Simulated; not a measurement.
# TaAl3: the cost of one run

Computed with an electronic-structure code (DFT PBE with spin–orbit coupling, plane waves, PAW, unless a step's input says otherwise).

3 further runs of the same task are left out: 3 set aside as unsound or not needed.

## Step 1: The starting structure

It takes space group I4/mmm (No. 139, tetragonal). Conventional cell: a = 3.841 Å, b = 3.841 Å, c = 8.540 Å, α = 90.00°, β = 90.00°, γ = 90.00°. Ta (site symmetry 4/mmm) is surrounded by 12 Al at 2.72 to 2.87 Å. Al (site symmetry 4/mmm) has 4 Ta at 2.72 Å and 8 Al at 2.87 Å as nearest neighbours. Around Al (site symmetry -4m2) lie 8 Al at 2.72 to 2.87 Å and 4 Ta at 2.87 Å.

As a file:

```xyz
4
Lattice="-1.9206 1.9206 4.2701 1.9206 -1.9206 4.2701 1.9206 1.9206 -4.2701" Properties=species:S:1:pos:R:3 pbc="T T T"
Ta    0.0000    0.0000    4.2701
Al    0.0000    0.0000    0.0000
Al    0.0000    1.9206    2.1350
Al    1.9206    0.0000    2.1350
```

The cell is the measured one, not relaxed. At PBE, without spin–orbit coupling, an earlier run found 1.65 GPa for this cell of 15.751 Å³/atom (12×12×12 mesh), no gap.

## Step 2: Spin-orbit coupling: topological invariants

Input file input.yaml:

```yaml
crystal:
  lattice:
    - [-1.9205995331, 1.9205995331, 4.2700989619]
    - [1.9205995331, -1.9205995331, 4.2700989619]
    - [1.9205995331, 1.9205995331, -4.2700989619]
  atoms:
    - { symbol: Ta, position: [0.5, 0.5, 0.0] }
    - { symbol: Al, position: [0.0, 0.0, 0.0] }
    - { symbol: Al, position: [0.75, 0.25, 0.5] }
    - { symbol: Al, position: [0.25, 0.75, 0.5] }
basis:
  ecutwfc: 420
  ecutrho_ratio: 4
kpoints:
  mp_grid: { grid: [8, 8, 8] }
hamiltonian:
  xc: pbe
scf:
  occupations: { method: gaussian, width: 0.05 }
output:
  forces: true
  stress: true
  eigenvalues: true
  populations: true
  topological_invariants: true
magnetization:
  noncollinear: true
  spin_orbit: true
```

Launch:

```
$ dft run input.yaml --threads 8 --pin off --max-ram 15360MiB --backend cpu --events-out ev --progress --plain --runs-dir out
```

What time and memory should one allow on 8 threads of Arm Neoverse V2, shared host?

About 40 s, with a peak of 1.4 GiB.
